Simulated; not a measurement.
# TlCuF3 (P4/mmm): frozen displacement of one atom, by script

Aim: a frozen displacement of one atom, for TlCuF3 (P4/mmm), run from a script.

All numbers are computed with an electronic-structure code, driven from Python. Level of theory: DFT PBEsol, plane waves, PAW.

**1. The system**

It takes space group P4/mmm (No. 123, tetragonal). Conventional cell: a = 4.091 Å, b = 4.091 Å, c = 4.076 Å, α = 90.00°, β = 90.00°, γ = 90.00°. Tl (site symmetry 4/mmm) is surrounded by 12 F at 2.89 Å. Cu (site symmetry 4/mmm) is surrounded by 6 F at 2.04 to 2.05 Å. F (site symmetry 4/mmm) is surrounded by 2 Cu at 2.04 Å and 4 Tl at 2.89 Å. F (site symmetry mmm) is surrounded by 2 Cu at 2.05 Å and 4 Tl at 2.89 Å.

The script holds or builds the structure itself.

**2. The code**

tlcuf3_push.py

```python
"""Energy and force of TlCuF3 as one atom is pushed off its site."""

import warnings

import dft
import numpy as np

warnings.simplefilter("ignore", dft.DeckWarning)

system = (
    dft.Lattice.of((4.09051669, 0.0, 0.0), (0.0, 4.09051669, 0.0), (0.0, 0.0, 4.07632852))
    .atom("Tl", (0.5, 0.5, 0.5))
    .atom("Cu", (0.0, 0.0, 0.0))
    .atom("F", (0.0, 0.0, 0.5))
    .atom("F", (0.5, 0.0, 0.0))
    .atom("F", (0.0, 0.5, 0.0))
)

inverse = np.linalg.inv(np.array(system.lattice.vectors))
home = np.array(system.sites[1].position)
values = np.linspace(-0.05, 0.05, 5)
energies, pulls = [], []
for shift in values:
    moved = system.move(1, to=home + shift * inverse[2])
    setup = (
        moved.calculation()
        .functional("pbesol")
        .pseudopotentials("paw")
        .kpoints(mesh=(6, 6, 6))
        .occupations("fermi_dirac", width=100 * dft.meV)
        .forces()
    )
    rep = setup.run(threads=1).report
    energies.append(rep["free_energy_ev"])
    pulls.append(rep["forces_ev_ang"][1][2])

# the force is minus the slope of the free energy
print("shift (A)   dE (eV)   force along z (eV/A)")
for shift, e, f in zip(values, energies, pulls):
    print(f"{shift:8.3f} {e - energies[2]:10.5f} {f:12.4f}")
print(f"stiffness from energies {2 * np.polyfit(values, energies, 2)[0]:.3f}, from forces {-np.polyfit(values, pulls, 1)[0]:.3f} eV/A^2")
```

**3. The calls as engine input**

The engine receives this input (first run):

```yaml
crystal:
  lattice:
    - [4.09051669, 0.0, 0.0]
    - [0.0, 4.09051669, 0.0]
    - [0.0, 0.0, 4.07632852]
  atoms:
    - { symbol: Tl, position: [0.5, 0.5, 0.5] }
    - { symbol: Cu, position: [0.0, 0.0, -0.012265939743247191] }
    - { symbol: F, position: [0.0, 0.0, 0.5] }
    - { symbol: F, position: [0.5, 0.0, 0.0] }
    - { symbol: F, position: [0.0, 0.5, 0.0] }
kpoints:
  mp_grid:
    grid: [6, 6, 6]
hamiltonian:
  xc: pbesol
  pseudopotentials:
    kind: paw
scf:
  occupations:
    method: fermi_dirac
    width: 0.1
output:
  forces: true
```

**4. The run**

The run is started by

```sh
$ python tlcuf3_push.py
```

What it wrote:

```text
shift (A)   dE (eV)   force along z (eV/A)
  -0.050    0.01063       0.4285
  -0.025    0.00264       0.2119
   0.000    0.00000       0.0000
   0.025    0.00264      -0.2119
   0.050    0.01063      -0.4285
stiffness from energies 8.515, from forces 8.550 eV/A^2
```

Run time: 20 s. Hardware: 1 thread of Intel Xeon 6975P-C (Granite Rapids), shared host; peak memory 0.49 GiB.

**5. What changed from run to run**

The engine's inputs for some of the other runs:

Run 2, against run 1:

```diff
@@ -8 +8 @@
-    - { symbol: Cu, position: [0.0, 0.0, -0.012265939743247191] }
+    - { symbol: Cu, position: [0.0, 0.0, -0.006132969871623596] }
```

Run 3, against run 1:

```diff
@@ -8 +8 @@
-    - { symbol: Cu, position: [0.0, 0.0, -0.012265939743247191] }
+    - { symbol: Cu, position: [0.0, 0.0, 0.0] }
```

Run 4, against run 1:

```diff
@@ -8 +8 @@
-    - { symbol: Cu, position: [0.0, 0.0, -0.012265939743247191] }
+    - { symbol: Cu, position: [0.0, 0.0, 0.006132969871623597] }
```

**6. Run by run**

From the records of these 5 runs:

| run | shift of atom 2 from run 1 (Å) | energy from run 3 (meV/atom) | SCF cycles | CPU time (s) |
| --- | --- | --- | --- | --- |
| 1 | 0.000 | 2.13 | 9 | 4.1 |
| 2 | 0.025 | 0.53 | 9 | 3.9 |
| 3 | 0.050 | 0.00 | 9 | 2.4 |
| 4 | 0.075 | 0.53 | 9 | 4.2 |
| 5 | 0.100 | 2.13 | 9 | 4 |

Energies are free energies F = E - TS of the smeared occupations. 

**7. What came out**

| quantity | value |
| --- | --- |
| runs compared | 5 |
| range of energy | 2.13 meV/atom |
| lowest point, shift of atom 2 from run 1 (Å) | 0.050 |

**Reading.** The curvature of the energy gives 8.515 eV/Å² and the slope of the force 8.550 eV/Å², a positive curvature. What to keep in mind:
- The cell holds an odd number of electrons and is run without spin, so a magnetic state may lie lower.
- For a metal this k-point mesh is coarse: on a finer one energies can move by several to tens of meV an atom and pressures by half a GPa or more, differences at one mesh by less.
- Within a few hundredths of an angstrom the cell has the higher group Pm-3m; the lower one is a small distortion.
- In a metal a curvature from energy changes of a few meV or less hangs on mesh and smearing, in size and even in sign.
- Without a Hubbard U or exact exchange, semilocal functionals often make such 3d compounds metallic or too weakly gapped.
- Spin-orbit coupling, which matters for elements this heavy, is left out.
- This cell is a computed structure, which may not be the phase found in nature.
- All periodic images of the atom move with it, so the curvature is one diagonal element of the zone-centre force constants and no normal mode; a positive value doesn't exclude soft modes in which several atoms move.
